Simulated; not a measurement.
**C₂H₃NSe: one molecule under many settings**

How do the results and run time of C₂H₃NSe respond when the settings are drawn wide?

Program: an electronic-structure code, Gaussian basis. Level of theory: the settings change from run to run. These are calculated values, not measurements.

### Step 1. The relaxed structure

The structure was relaxed beforehand with PBE0-D4 in a triple-zeta def2 set.

SMILES `N#CC[SeH]`, 7 atoms, charge 0, spin multiplicity 1.

Atoms are counted from 1 here; the program's logs count them from 0.

Bond lengths: N1–C2 1.150 Å, C2–C3 1.444 Å, C3–Se4 1.971 Å, C3–H5 1.089 Å, C3–H6 1.089 Å, Se4–H7 1.469 Å. Angles: N1–C2–C3 179.5°, C2–C3–Se4 109.0°, C2–C3–H5 109.7°, C2–C3–H6 109.7°, Se4–C3–H5 109.3°, Se4–C3–H6 109.3°, H5–C3–H6 109.9°, C3–Se4–H7 93.0°.

### Step 2. RPBE/def2-SVP

This run has D4 dispersion.

Contents of in.yaml:

```yaml
crystal:
  periodic: [false, false, false]
  atoms:
    - {symbol: N, position_ang: [-0.637134, -1.626645, 1.825170]}
    - {symbol: C, position_ang: [-0.213887, -0.864480, 1.075846]}
    - {symbol: C, position_ang: [0.307307, 0.091145, 0.127094]}
    - {symbol: Se, position_ang: [-0.964519, 0.271595, -1.367191]}
    - {symbol: H, position_ang: [1.265564, -0.257783, -0.256135]}
    - {symbol: H, position_ang: [0.432296, 1.058647, 0.612058]}
    - {symbol: H, position_ang: [-0.128327, 1.259420, -2.062641]}
basis:
  gaussian: {orbitals: def2-SVP}
hamiltonian: {xc: {name: RPBE}, dispersion: d4}
output: {forces: true}
```

Started as:

```bash
$ dft run in.yaml --threads 2 --pin off --events-out ev --progress --plain --max-ram 4352MiB
```

Output:

```text
Functional definition: RPBE
  name "RPBE"
  cite "Hammer, Hansen & Nørskov, Phys. Rev. B 59, 7413 (1999) doi:10.1103/PhysRevB.59.7413"
  cite "Perdew, Burke & Ernzerhof, Phys. Rev. Lett. 77, 3865 (1996) doi:10.1103/PhysRevLett.77.3865"
  parameter kappa = 0.804
  parameter beta = 0.06672455060314922
  exchange = rpbe_x(kappa = kappa, mu = beta*pi^2/3)
  correlation = pbe_c(beta = beta)
1008 factors; their error is unknown
mean field evaluation 1: about -68941.5725 eV, gradient 5.0e1 eV
mean field evaluation 2: about -68929.3159 eV, gradient 8.3e1 eV
mean field evaluation 4: about -68947.5512 eV, gradient 6.8e0 eV
mean field evaluation 8: about -68947.6802 eV, gradient 1.5e-1 eV
mean field evaluation 16: about -68947.5589 eV, gradient 9.8e-5 eV
mean field -68947.55885811 eV, -2533.7760537015 hartree, gradient 7.0e-5 eV, S^2 0.000000; 0 other end points of the search recorded, 0 dependent functions left out
the calculation of the forces begins
reference -68947.55888456 eV, -2533.7760546735 hartree; 28, 28 occupied and 61, 61 virtual orbitals, 1008 factors
Total energy: -68948.07834038 eV, -2533.7951443228 hartree
Atom 0 at    -0.637134    -1.626645     1.825170 Å, force    -1.121695    -1.997777     1.952497 eV/Å
Atom 1 at    -0.213887    -0.864480     1.075846 Å, force     0.959127     1.616122    -1.529948 eV/Å
Atom 2 at     0.307307     0.091145     0.127094 Å, force    -0.190441    -0.076628    -0.066449 eV/Å
Atom 3 at    -0.964519     0.271595    -1.367191 Å, force    -0.555464    -0.191048    -0.243402 eV/Å
Atom 4 at     1.265564    -0.257783    -0.256135 Å, force     0.562364    -0.154606    -0.198023 eV/Å
Atom 5 at     0.432296     1.058647     0.612058 Å, force     0.120172     0.543967     0.262699 eV/Å
Atom 6 at    -0.128327     1.259420    -2.062641 Å, force     0.225937     0.259970    -0.177374 eV/Å
Dipole moment:     0.413401     0.535451    -0.415107 e Å
```

It took 1.1 s on 2 threads of Arm Neoverse V2, shared host.

Largest force 3.010 eV/Å, dipole 3.81 D.

### Step 3. r2SCAN0/cc-pVDZ

Set apart from the defaults: atoms shaken by 0.03 Å.

Contents of in.yaml:

```yaml
crystal:
  periodic: [false, false, false]
  atoms:
    - {symbol: N, position_ang: [-0.647522, -1.604899, 1.876333]}
    - {symbol: C, position_ang: [-0.215450, -0.864601, 1.080986]}
    - {symbol: C, position_ang: [0.307111, 0.058887, 0.159562]}
    - {symbol: Se, position_ang: [-0.960343, 0.295536, -1.348568]}
    - {symbol: H, position_ang: [1.312460, -0.266263, -0.340206]}
    - {symbol: H, position_ang: [0.482420, 1.042733, 0.628324]}
    - {symbol: H, position_ang: [-0.143010, 1.280559, -2.026604]}
basis:
  gaussian: {orbitals: cc-pVDZ}
hamiltonian: {xc: {name: r2SCAN0}}
```

Launched as before.

Output, cut to the lines that bear on the results:

```text
Functional definition: r2SCAN0
  name "r2SCAN0"
  cite "Bursch, Neugebauer, Ehlert & Grimme, J. Chem. Phys. 156, 134105 (2022) doi:10.1063/5.0086040"
  cite "Furness, Kaplan, Ning, Perdew & Sun, J. Phys. Chem. Lett. 11, 8208 (2020) doi:10.1021/acs.jpclett.0c02405"
  cite "Furness, Kaplan, Ning, Perdew & Sun, J. Phys. Chem. Lett. 11, 9248 (2020) doi:10.1021/acs.jpclett.0c03077"
  parent r2scan
[...]
858 factors; integrals over basis functions are off by at most 1.1e-3 eV
[...]
mean field -68957.76682700 eV, -2534.1511896393 hartree, gradient 2.2e-5 eV, S^2 0.000000; 0 other end points of the search recorded, 0 dependent functions left out
reference -68957.76683256 eV, -2534.1511898433 hartree; 28, 28 occupied and 56, 56 virtual orbitals, 858 factors
Total energy: -68957.76683256 eV, -2534.1511898433 hartree
```

Wall time 2.5 s (2 threads of Arm Neoverse V2, shared host).

### Step 4. B2GP-PLYP/cc-pVTZ

This run has charge +1, multiplicity 2.

Contents of in.yaml:

```yaml
crystal:
  periodic: [false, false, false]
  atoms:
    - {symbol: N, position_ang: [-0.637134, -1.626645, 1.825170]}
    - {symbol: C, position_ang: [-0.213887, -0.864480, 1.075846]}
    - {symbol: C, position_ang: [0.307307, 0.091145, 0.127094]}
    - {symbol: Se, position_ang: [-0.964519, 0.271595, -1.367191]}
    - {symbol: H, position_ang: [1.265564, -0.257783, -0.256135]}
    - {symbol: H, position_ang: [0.432296, 1.058647, 0.612058]}
    - {symbol: H, position_ang: [-0.128327, 1.259420, -2.062641]}
basis:
  gaussian: {orbitals: cc-pVTZ}
total_charge: 1
magnetization: {spin_polarized: true, initial_magnetization: 1}
hamiltonian: {xc: {name: B2GP-PLYP}}
output: {forces: true}
```

Launched as before.

Output, cut to the lines that bear on the results:

```text
Functional definition: B2GP-PLYP
  name "B2GP-PLYP"
  cite "Karton, Tarnopolsky, Lamère, Schatz & Martin, J. Phys. Chem. A 112, 12868 (2008) doi:10.1021/jp801805p"
  cite "Becke, Phys. Rev. A 38, 3098 (1988) doi:10.1103/PhysRevA.38.3098"
  cite "Lee, Yang & Parr, Phys. Rev. B 37, 785 (1988) doi:10.1103/PhysRevB.37.785"
[...]
1037 factors; integrals over basis functions are off by at most 9.7e-4 eV
[...]
mean field -68928.40255406 eV, -2533.0720725125 hartree, gradient 1.9e-6 eV, S^2 0.758223; 2 other end points of the search recorded, 0 dependent functions left out
12 core orbitals not correlated: weight in the atoms' cores, before any rotation towards them, 1.000 or more for the frozen orbitals, at most 0.000 for the correlated occupied ones
reference -68928.40265652 eV, -2533.0720762779 hartree; 16, 15 occupied and 147, 148 virtual orbitals, 1037 factors
second order -22.01399958 eV of doubles, -0.00000000 eV of singles
[...]
Total energy: -68936.32769637 eV, -2533.3633161205 hartree
Atom 0 at    -0.637134    -1.626645     1.825170 Å, force    -0.299765    -0.511841     0.488441 eV/Å
Atom 1 at    -0.213887    -0.864480     1.075846 Å, force     0.125323     0.341257    -0.397273 eV/Å
Atom 2 at     0.307307     0.091145     0.127094 Å, force    -0.062345    -0.308315     0.407693 eV/Å
Atom 3 at    -0.964519     0.271595    -1.367191 Å, force     0.304277     0.041522     0.229082 eV/Å
Atom 4 at     1.265564    -0.257783    -0.256135 Å, force    -0.010358     0.158169    -0.306558 eV/Å
Atom 5 at     0.432296     1.058647     0.612058 Å, force    -0.036206     0.198971    -0.279643 eV/Å
Atom 6 at    -0.128327     1.259420    -2.062641 Å, force    -0.020926     0.080237    -0.141742 eV/Å
Dipole moment:     0.407437     0.806154    -0.831290 e Å
```

It took 29 s on 2 threads of Arm Neoverse V2, shared host; peak memory 0.88 GiB.

Largest force 0.768 eV/Å, ⟨S²⟩ 0.758.

### Step 5. rPW86-PBE/cc-pVDZ

This run has D3(BJ) with three-body dispersion, high accuracy.

in.yaml, as its differences from that of step 4:

```diff
@@ -11,6 +11,5 @@
 basis:
-  gaussian: {orbitals: cc-pVTZ}
-total_charge: 1
-magnetization: {spin_polarized: true, initial_magnetization: 1}
-hamiltonian: {xc: {name: B2GP-PLYP}}
+  gaussian: {orbitals: cc-pVDZ}
+hamiltonian: {xc: {name: rPW86-PBE}, dispersion: d3bjatm}
+accuracy: high
 output: {forces: true}
```

Launched as before.

Output, cut to the lines that bear on the results:

```text
Functional definition: rPW86-PBE
  name "rPW86-PBE"
  cite "Murray, Lee & Langreth, J. Chem. Theory Comput. 5, 2754 (2009) doi:10.1021/ct900365q"
  cite "Perdew, Burke & Ernzerhof, Phys. Rev. Lett. 77, 3865 (1996) doi:10.1103/PhysRevLett.77.3865"
  parent pbe
[...]
1874 factors; integrals over basis functions are off by at most 4.6e-9 eV
[...]
mean field -68991.51032582 eV, -2535.3912403488 hartree, gradient 2.1e-8 eV, S^2 0.000000; 0 other end points of the search recorded, 0 dependent functions left out
[...]
reference -68991.51033583 eV, -2535.3912407163 hartree; 28, 28 occupied and 56, 56 virtual orbitals, 1874 factors
Total energy: -68991.66035722 eV, -2535.3967539008 hartree
Atom 0 at    -0.637134    -1.626645     1.825170 Å, force    -1.059893    -1.907925     1.875593 eV/Å
Atom 1 at    -0.213887    -0.864480     1.075846 Å, force     0.888544     1.542839    -1.486597 eV/Å
Atom 2 at     0.307307     0.091145     0.127094 Å, force     0.070038    -0.059461     0.157524 eV/Å
Atom 3 at    -0.964519     0.271595    -1.367191 Å, force    -0.767415    -0.256277    -0.347909 eV/Å
Atom 4 at     1.265564    -0.257783    -0.256135 Å, force     0.475668    -0.129628    -0.171948 eV/Å
Atom 5 at     0.432296     1.058647     0.612058 Å, force     0.100407     0.463202     0.219038 eV/Å
Atom 6 at    -0.128327     1.259420    -2.062641 Å, force     0.292651     0.347251    -0.245700 eV/Å
Dipole moment:     0.407016     0.525525    -0.406183 e Å
```

Run time: 8.5 s. Hardware: 2 threads of Arm Neoverse V2, shared host; peak memory 0.31 GiB.

Largest force 2.878 eV/Å, dipole 3.74 D.

### Step 6. BHLYP/x2c-TZVPPall

Set apart from the defaults: D3(BJ) dispersion, the search for lower states set to full.

in.yaml, as its differences from that of step 5:

```diff
@@ -11,5 +11,4 @@
 basis:
-  gaussian: {orbitals: cc-pVDZ}
-hamiltonian: {xc: {name: rPW86-PBE}, dispersion: d3bjatm}
-accuracy: high
-output: {forces: true}
+  gaussian: {orbitals: x2c-TZVPPall}
+hamiltonian: {xc: {name: BHLYP}, dispersion: d3bj}
+scf: {lower_state_search: full}
```

Same command.

Output:

```text
Functional definition: BHLYP
  name "BHLYP"
  cite "Becke, J. Chem. Phys. 98, 1372 (1993) doi:10.1063/1.464304"
  cite "Becke, Phys. Rev. A 38, 3098 (1988) doi:10.1103/PhysRevA.38.3098"
  cite "Lee, Yang & Parr, Phys. Rev. B 37, 785 (1988) doi:10.1103/PhysRevB.37.785"
  parameter a = 0.5
  exchange = (1 - a)*b88_x + a*exact_x
  correlation = lyp_c
1236 factors; their error is unknown
mean field evaluation 1: about -69728.2446 eV, gradient 4.2e1 eV
mean field evaluation 2: about -69727.4924 eV, gradient 4.6e1 eV
mean field evaluation 4: about -69732.0174 eV, gradient 3.0e0 eV
mean field evaluation 8: about -69732.0374 eV, gradient 4.5e-2 eV
mean field evaluation 16: about -69732.6490 eV, gradient 6.5e-5 eV
mean field -69732.64903749 eV, -2562.6275856404 hartree, gradient 6.5e-5 eV, S^2 0.000000; 0 other end points of the search recorded, 0 dependent functions left out
reference -69732.64919067 eV, -2562.6275912699 hartree; 28, 28 occupied and 155, 155 virtual orbitals, 1236 factors
Total energy: -69732.86494577 eV, -2562.6355201237 hartree
Relativity: scalar
```

Run time: 2.7 s. Hardware: 2 threads of Arm Neoverse V2, shared host; peak memory 0.31 GiB.

### Step 7. PBEsol/6-31G

This run has unrestricted orbitals, D4 dispersion.

in.yaml, as its differences from that of step 6:

```diff
@@ -11,4 +11,5 @@
 basis:
-  gaussian: {orbitals: x2c-TZVPPall}
-hamiltonian: {xc: {name: BHLYP}, dispersion: d3bj}
-scf: {lower_state_search: full}
+  gaussian: {orbitals: 6-31G}
+magnetization: {spin_polarized: true, initial_magnetization: 0}
+hamiltonian: {xc: {name: PBEsol}, dispersion: d4}
+output: {forces: true}
```

Same command.

Output, cut to the lines that bear on the results:

```text
Functional definition: PBEsol
  name "PBEsol"
  cite "Perdew et al., Phys. Rev. Lett. 100, 136406 (2008) doi:10.1103/PhysRevLett.100.136406"
  cite "Perdew, Burke & Ernzerhof, Phys. Rev. Lett. 77, 3865 (1996) doi:10.1103/PhysRevLett.77.3865"
  parent pbesol
[...]
732 factors; integrals over basis functions are off by at most 3.6e-4 eV
[...]
mean field -68877.56585388 eV, -2531.2038582390 hartree, gradient 3.5e-6 eV, S^2 0.000000; 0 other end points of the search recorded, 0 dependent functions left out
[...]
reference -68877.56587871 eV, -2531.2038591517 hartree; 28, 28 occupied and 34, 34 virtual orbitals, 732 factors
Total energy: -68877.61104343 eV, -2531.2055189246 hartree
Atom 0 at    -0.637134    -1.626645     1.825170 Å, force    -1.507169    -2.730367     2.693242 eV/Å
Atom 1 at    -0.213887    -0.864480     1.075846 Å, force     1.460906     2.608282    -2.552644 eV/Å
Atom 2 at     0.307307     0.091145     0.127094 Å, force    -0.060363    -0.303270     0.402051 eV/Å
Atom 3 at    -0.964519     0.271595    -1.367191 Å, force    -0.862827    -0.396146    -0.227366 eV/Å
Atom 4 at     1.265564    -0.257783    -0.256135 Å, force     0.450400    -0.105622    -0.169255 eV/Å
Atom 5 at     0.432296     1.058647     0.612058 Å, force     0.103945     0.441681     0.191709 eV/Å
Atom 6 at    -0.128327     1.259420    -2.062641 Å, force     0.415109     0.485442    -0.337736 eV/Å
Dipole moment:     0.516173     0.595065    -0.406872 e Å
```

It took 1.5 s on 2 threads of Arm Neoverse V2, shared host.

Largest force 4.121 eV/Å, dipole 4.26 D, ⟨S²⟩ 0.000.

### Step 8. rPW86-PBE/cc-pVTZ-DK

This run has charge +1, multiplicity 2, atoms shaken by 0.03 Å, finite nuclei, D4 dispersion.

Contents of in.yaml:

```yaml
crystal:
  periodic: [false, false, false]
  atoms:
    - {symbol: N, position_ang: [-0.677754, -1.586284, 1.825789]}
    - {symbol: C, position_ang: [-0.184039, -0.867556, 1.081936]}
    - {symbol: C, position_ang: [0.320165, 0.114887, 0.120153]}
    - {symbol: Se, position_ang: [-0.976332, 0.240698, -1.418374]}
    - {symbol: H, position_ang: [1.258553, -0.282737, -0.253598]}
    - {symbol: H, position_ang: [0.459446, 1.065259, 0.603820]}
    - {symbol: H, position_ang: [-0.133587, 1.253972, -2.087201]}
basis:
  gaussian: {orbitals: cc-pVTZ-DK, nuclear_model: gaussian}
total_charge: 1
magnetization: {spin_polarized: true, initial_magnetization: 1}
hamiltonian: {xc: {name: rPW86-PBE}, dispersion: d4}
output: {forces: true}
```

The command is unchanged.

Output, cut to the lines that bear on the results:

```text
Functional definition: rPW86-PBE
  name "rPW86-PBE"
  cite "Murray, Lee & Langreth, J. Chem. Theory Comput. 5, 2754 (2009) doi:10.1021/ct900365q"
  cite "Perdew, Burke & Ernzerhof, Phys. Rev. Lett. 77, 3865 (1996) doi:10.1103/PhysRevLett.77.3865"
  parent pbe
[...]
1064 factors; their error is unknown
[...]
mean field -69759.52777707 eV, -2563.6153611012 hartree, gradient 3.2e-5 eV, S^2 0.752288; 7 other end points of the search recorded, 0 dependent functions left out
[...]
reference -69759.52786837 eV, -2563.6153644562 hartree; 28, 27 occupied and 147, 148 virtual orbitals, 1064 factors
Total energy: -69759.66566971 eV, -2563.6204285620 hartree
Relativity: scalar
Atom 0 at    -0.677754    -1.586284     1.825789 Å, force    -0.767463    -1.410638     1.387831 eV/Å
Atom 1 at    -0.184039    -0.867556     1.081936 Å, force     0.658964     1.848607    -1.611311 eV/Å
Atom 2 at     0.320165     0.114887     0.120153 Å, force    -0.834358    -1.729022     0.693279 eV/Å
Atom 3 at    -0.976332     0.240698    -1.418374 Å, force     0.281101    -0.029441     0.400000 eV/Å
Atom 4 at     1.258553    -0.282737    -0.253598 Å, force     0.479923     0.200397    -0.562452 eV/Å
Atom 5 at     0.459446     1.065259     0.603820 Å, force     0.072037     0.847600    -0.025544 eV/Å
Atom 6 at    -0.133587     1.253972    -2.087201 Å, force     0.109795     0.272498    -0.281803 eV/Å
Dipole moment:     0.418181     0.689593    -0.682885 e Å
```

Run time: 17 s. Hardware: 2 threads of Arm Neoverse V2, shared host; peak memory 0.38 GiB.

Largest force 2.539 eV/Å, ⟨S²⟩ 0.752.

### Step 9. RPA/6-31G*

This run has the search for lower states set to off.

Contents of in.yaml:

```yaml
crystal:
  periodic: [false, false, false]
  atoms:
    - {symbol: N, position_ang: [-0.637134, -1.626645, 1.825170]}
    - {symbol: C, position_ang: [-0.213887, -0.864480, 1.075846]}
    - {symbol: C, position_ang: [0.307307, 0.091145, 0.127094]}
    - {symbol: Se, position_ang: [-0.964519, 0.271595, -1.367191]}
    - {symbol: H, position_ang: [1.265564, -0.257783, -0.256135]}
    - {symbol: H, position_ang: [0.432296, 1.058647, 0.612058]}
    - {symbol: H, position_ang: [-0.128327, 1.259420, -2.062641]}
basis:
  gaussian: {orbitals: "6-31G*"}
hamiltonian: {xc: {name: HF}}
correlation: {method: rpa}
scf: {lower_state_search: off}
```

Launched as before.

Output, cut to the lines that bear on the results:

```text
Functional definition: HF
  name "HF"
  cite "Fock, Z. Phys. 61, 126 (1930) doi:10.1007/BF01340294"
  parent pbe
[...]
853 factors; integrals over basis functions are off by at most 5.4e-4 eV
[...]
mean field -68884.29063772 eV, -2531.4509894869 hartree, gradient 2.7e-6 eV, S^2 0.000000; 0 other end points of the search recorded, 0 dependent functions left out
12 core orbitals not correlated: weight in the atoms' cores, before any rotation towards them, 1.000 or more for the frozen orbitals, at most 0.000 for the correlated occupied ones
reference -68884.29063772 eV, -2531.4509894869 hartree; 16, 16 occupied and 58, 58 virtual orbitals, 853 factors
Total energy: -68903.81654612 eV, -2532.1685533855 hartree
Checks for a lower state left out: stability, starts, cluster_reference, orbital_swaps, neighbouring_geometries, increment
```

Run time: 0.85 s. Hardware: 2 threads of Arm Neoverse V2, shared host.

### Step 10. PBEsol/6-31G

Set apart from the defaults: a grid of angular degree 11.

in.yaml, as its differences from that of step 9:

```diff
@@ -11,5 +11,3 @@
 basis:
-  gaussian: {orbitals: "6-31G*"}
-hamiltonian: {xc: {name: HF}}
-correlation: {method: rpa}
-scf: {lower_state_search: off}
+  gaussian: {orbitals: 6-31G, final_grid: {core_spheres: 5, valence_spheres: 4, degree: 11}}
+hamiltonian: {xc: {name: PBEsol}}
```

The command is unchanged.

Output:

```text
Functional definition: PBEsol
  name "PBEsol"
  cite "Perdew et al., Phys. Rev. Lett. 100, 136406 (2008) doi:10.1103/PhysRevLett.100.136406"
  cite "Perdew, Burke & Ernzerhof, Phys. Rev. Lett. 77, 3865 (1996) doi:10.1103/PhysRevLett.77.3865"
  parent pbesol
  exchange = pbesol_x
  correlation = pbesol_c
732 factors; integrals over basis functions are off by at most 3.6e-4 eV
mean field evaluation 1: about -68872.2356 eV, gradient 4.8e1 eV
mean field evaluation 2: about -68857.7663 eV, gradient 8.6e1 eV
mean field evaluation 4: about -68877.4470 eV, gradient 6.8e0 eV
mean field evaluation 8: about -68877.5328 eV, gradient 3.1e-1 eV
mean field evaluation 16: about -68877.5332 eV, gradient 1.9e-5 eV
mean field -68877.53320665 eV, -2531.2026584756 hartree, gradient 2.1e-5 eV, S^2 0.000000; 0 other end points of the search recorded, 0 dependent functions left out
reference -68877.53324463 eV, -2531.2026598711 hartree; 28, 28 occupied and 34, 34 virtual orbitals, 732 factors
Total energy: -68877.53324463 eV, -2531.2026598711 hartree
```

Wall time 0.5 s (2 threads of Arm Neoverse V2, shared host).

### Step 11. All runs side by side

```
               level  charge  multiplicity  geometry  functions  energy (eV)    time
       RPBE/def2-SVP       0             1   relaxed         89   -68948.078   1.1 s
     r2SCAN0/cc-pVDZ       0             1    shaken         84   -68957.767   2.5 s
   B2GP-PLYP/cc-pVTZ       1             2   relaxed        175   -68936.328    29 s
   rPW86-PBE/cc-pVDZ       0             1   relaxed         84   -68991.660   8.5 s
  BHLYP/x2c-TZVPPall       0             1   relaxed        183   -69732.865   2.7 s
        PBEsol/6-31G       0             1   relaxed         62   -68877.611   1.5 s
rPW86-PBE/cc-pVTZ-DK       1             2    shaken        175   -69759.666    17 s
          RPA/6-31G*       0             1   relaxed         86   -68903.817  0.85 s
        PBEsol/6-31G       0             1   relaxed         62   -68877.533   0.5 s
```

### Step 12. What came out

| quantity | value |
| --- | --- |
| runs | 9 |
| quickest | PBEsol/6-31G, 0.5 s |
| slowest | B2GP-PLYP/cc-pVTZ, 29 s |
| spread of total energies, same state and geometry | 855.3 eV |
| dipole, same state and geometry | 3.74 to 4.26 D |

B2GP-PLYP/cc-pVTZ took 57 times as long as PBEsol/6-31G. The jobs differ in tasks and options as well as level. The totals spread over 855 eV; they can't be compared across methods or bases. At the PBE0-D4/def2-TZVP geometry and in the same state, runs without warnings or point charges leave forces up to 4.12 eV/Å (PBEsol/6-31G). At that geometry and state the dipole changes by 14 % between the lowest and highest value.
